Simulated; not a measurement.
# Tl: stress in a strained cell

Tl is deformed so: xy engineering shear strain of -1.5 %. What stress and forces result, by LAPW, PAW and all-electron datasets made for the crystal?

Method: DFT PBE, scalar-relativistic.

### 1 The structure to begin with

Symmetry: Im-3m, No. 229, cubic system. The conventional cell has a = 3.882 Å, b = 3.882 Å, c = 3.882 Å, α = 90.00°, β = 90.00°, γ = 90.00°. Tl (site symmetry m-3m) has 8 Tl at 3.36 Å as nearest neighbours.

Structure file:

```
CELL_PARAMETERS angstrom
-1.94100 1.94100 1.94100
1.94100 -1.94100 1.94100
1.94100 1.94100 -1.94100
ATOMIC_POSITIONS crystal
Tl 0.00000 0.00000 0.00000
```

### 2 After the deformation

Space group Im-3m before, Fmmm after.

### 3 All-electron LAPW

input.yaml reads:

```yaml
crystal:
  lattice:
    - [-1.9555575, 1.9555575, 1.941]
    - [1.9555575, -1.9555575, 1.941]
    - [1.9264425, 1.9264425, -1.941]
  atoms:
    - { symbol: Tl, position: [0.0, 0.0, 0.0] }
kpoints:
  mp_grid: { grid: [13, 13, 13] }
scf:
  occupations: { method: fermi_dirac, width: 0.05 }
hamiltonian:
  xc: pbe
  pseudopotentials: { kind: all_electron, lapw: { basis_error: 0.0005 } }
output:
  forces: true
  stress: true
  eigenvalues: true
```

The log of the run, shortened:

```text
LAPW: plane waves up to 7.037 Å⁻¹, error target 5.0e-4 eV per atom; small_component_spin mean_spin; Tl in spheres of 1.673 Å, 35 of its electrons in bands, Dirac shells []
[...]
Pseudopotentials: kind: all_electron
Pseudopotential: Tl, LAPW, valence charge 35, Koelling and Harmon's equation, gaussian nucleus
Functional definition: PBE
[...]
Crystal: 1 atoms, lattice volume = 29.249 Å³
Basis set: ecut = 188.64340746872136 eV, 177 PW (Γ), exchange–correlation at level 2
Bands: 22, of which v1, the nominal top of the filled ones, is band 18 counted from 1 (17 counted from 0)
Symmetry: 8 space group operations
Space group: Fmmm (ITA 69), of the structure as read, at distance tolerance 3.1e-5 Å
k-points: 343 of 2197
[...]
SCF iter   1: F=—  HF=-550776.228509 eV  |F-HF|=—  |Δ(HF+E_count)|=         —  Δρ=4.23e-3  dr2=4.21e-3  ethr=1.19e-5  ⟨swp⟩=3.7  Hψ=50532  notcnv=0
[...]
SCF iter   8: F=-550776.203050 eV  HF=-550776.203050 eV  |F-HF|=4.07e-9  |Δ(HF+E_count)|=   1.56e-7  Δρ=3.71e-6  dr2=3.44e-9  ethr=2.96e-10  ⟨swp⟩=3.0  Hψ=22711  notcnv=0
[...]
SCF converged after 8 iterations
Free energy (F): -550776.203050 eV
[...]
E sigma→0 (E₀):  -550776.200363 eV
Entropy (-TS):   -0.005373 eV (-5.373 meV/atom)
Fermi energy:    15.186422 eV
[...]
--- Forces (eV/Å), atoms counted from 1 ---
  atom   1  Tl     0.00000000    -0.00000000     0.00000000
[...]
--- Stress (GPa, compression-positive) ---
        2.290829       0.145995      -0.000000
        0.145995       2.290829       0.000000
       -0.000000       0.000000       2.300159
  P = ⅓ Tr σ = 2.2939 GPa (22.939 kbar)
--- Band table (eV; the first three rows and the last of 343) ---
  k-point 0: bands = ["-111.4494", "-94.7598", "-94.7598", "-94.7593", "-94.7593", "-94.7591", "-94.7589", "-94.7588", "-56.6773", "-56.6767", "-56.6762", "3.5318", "3.5526", "3.5743", "3.9623", "3.9628", "5.3195", "25.6469", "25.8114", "25.9434", "27.4054", "27.4806"]
[...]
```

It took 37 s on 1 thread, shared host.

This run gives: pressure 2.29 GPa; no gap.

### 4 PAW on the default files

Edit input.yaml of step 3 so:

```diff
@@ -13,3 +13,3 @@
   xc: pbe
-  pseudopotentials: { kind: all_electron, lapw: { basis_error: 0.0005 } }
+  pseudopotentials: { kind: paw }
 output:
@@ -18 +18,2 @@
   eigenvalues: true
+  efg: { contact_densities: true }
```

The log of the run, shortened:

```text
Tl: output.efg is read without spin–orbit coupling, which moves field gradients at and beside such atoms by some per cent and up to a factor of two; PAW files take it under magnetization.noncollinear and magnetization.spin_orbit
[...]
Pseudopotentials: kind: paw
Pseudopotential: Tl, paw, valence charge 13, recommended cutoff 420 eV (normal)
[... 1 set-up line as earlier in the session ...]
[...]
Crystal: 1 atoms, lattice volume = 29.249 Å³
Basis set: ecut = 420 eV, 579 PW (Γ), exchange–correlation on 48×48×48 points (8 copies of the dense FFT grid, shifted against one another)
Bands: 11, of which v1, the nominal top of the filled ones, is band 7 counted from 1 (6 counted from 0)
[... 2 set-up lines as earlier in the session ...]
k-points: 343 of 2197
[...]
SCF converged after 6 iterations
Free energy (F): -11444.132057 eV
[...]
E sigma→0 (E₀):  -11444.129371 eV
Entropy (-TS):   -0.005373 eV (-5.373 meV/atom)
Fermi energy:    10.078740 eV
[...]
--- Forces (eV/Å), atoms counted from 1 ---
  atom   1  Tl     0.00000000    -0.00000000     0.00000000
[...]
--- Stress (GPa, compression-positive) ---
        2.284528       0.146025      -0.000000
        0.146025       2.284528       0.000000
        0.000000       0.000000       2.293809
  P = ⅓ Tr σ = 2.2876 GPa (22.876 kbar)
--- PAW observables at the nuclei: V_zz in 10²¹ V/m², potentials from the cell's mean, atoms counted from 1 ---
  atom   1  Tl V_zz =    +0.927492   η = 0.9495   by run symmetry: allowed
            electrostatic potential = -17135.386769 V   contact ρ = 15283751.528889 e/Å³
--- Band table (eV; the first three rows and the last of 343) ---
  k-point 0: bands = ["-1.5780", "-1.5572", "-1.5355", "-1.1476", "-1.1471", "0.2117", "20.5392", "20.7036", "20.8356", "22.2981", "22.3733"]
[...]
```

It took 5.4 s on 1 thread, shared host.

This run gives: pressure 2.29 GPa; no gap; Vzz Tl 0.93 (η = 0.95) (10²¹ V/m²).

### 5 Datasets made for this crystal

Edit input.yaml of step 4 so:

```diff
@@ -13,3 +13,3 @@
   xc: pbe
-  pseudopotentials: { kind: paw }
+  pseudopotentials: { kind: all_electron, datasets: crystal }
 output:
```

The log of the run, shortened:

```text
[...]
Tl: output.efg is read without spin–orbit coupling, which moves field gradients at and beside such atoms by some per cent and up to a factor of two; PAW files take it under magnetization.noncollinear and magnetization.spin_orbit
[...]
[... 1 set-up line as earlier in the session ...]
Pseudopotential: Tl, paw, valence charge 13, recommended cutoff 260 eV (normal), Koelling and Harmon's equation, gaussian nucleus
[... 1 set-up line as earlier in the session ...]
[...]
Crystal: 1 atoms, lattice volume = 29.249 Å³
Basis set: ecut = 260 eV, 293 PW (Γ), exchange–correlation on 36×36×36 points (8 copies of the dense FFT grid, shifted against one another)
Bands: 11, of which v1, the nominal top of the filled ones, is band 7 counted from 1 (6 counted from 0)
[... 2 set-up lines as earlier in the session ...]
k-points: 343 of 2197
[...]
In the spheres:  the bands' charges fall short by 1.5e-6 e at most (sound up to 1e-3)
Fermi energy:    15.186422 eV
[...]
  The terms above E_closure are by the made datasets' own strengths, without shells solved beside the bands.
--- Forces (eV/Å), atoms counted from 1 ---
  atom   1  Tl     0.00000000     0.00000000    -0.00000000
[...]
--- Stress (GPa, compression-positive) ---
        2.291330       0.145924       0.000000
        0.145924       2.291330       0.000000
        0.000000       0.000000       2.300643
  P = ⅓ Tr σ = 2.2944 GPa (22.944 kbar)
--- PAW observables at the nuclei: V_zz in 10²¹ V/m², potentials from the cell's mean, atoms counted from 1 ---
  atom   1  Tl V_zz =    +0.934626   η = 0.9494   by run symmetry: allowed
            electrostatic potential = -17135.387513 V   contact ρ = 15273815.031195 e/Å³
--- Band table (eV; the first three rows and the last of 343) ---
  k-point 0: bands = ["3.5319", "3.5527", "3.5744", "3.9624", "3.9629", "5.3195", "25.6469", "25.8114", "25.9433"]
[...]
```

It took 14 s on 1 thread, shared host.

Result: pressure 2.29 GPa; no gap; Vzz Tl 0.93 (η = 0.95) (10²¹ V/m²).

### 6 Stress and forces compared

Stress (GPa, compression positive):

| method | xx | yy | zz | yz | xz | xy |
| --- | --- | --- | --- | --- | --- | --- |
| LAPW | 2.29 | 2.29 | 2.30 | 0.00 | 0.00 | 0.15 |
| PAW | 2.28 | 2.28 | 2.29 | 0.00 | 0.00 | 0.15 |
| crystal datasets | 2.29 | 2.29 | 2.30 | 0.00 | 0.00 | 0.15 |

| method | pressure (GPa) | Vzz Tl (10²¹ V/m²) | SCF cycles, all passes | time |
| --- | --- | --- | --- | --- |
| LAPW | 2.29 | – | 8 | 37 s |
| PAW | 2.29 | 0.93 | 6 | 5.4 s |
| crystal datasets | 2.29 | 0.93 | 7 | 14 s |

### 7 What came out

```
                                 quantity                                           value
                                 pressure  LAPW 2.29, PAW 2.29, crystal datasets 2.29 GPa
largest shear or deviatoric stress (LAPW)                                        0.15 GPa
```

**Reading.** The largest part of the stress beyond the pressure is 0.15 GPa in size, in the xy component. No run of the undeformed cell stands beside it, so the pressure holds what the given cell had before the change. PAW: stress within 0.01 GPa of LAPW. Crystal datasets: stress within 0.01 GPa of LAPW. Spin-orbit coupling is left out, though the cell holds Tl; in elements this heavy it can shift bands and gaps by tenths of an eV.
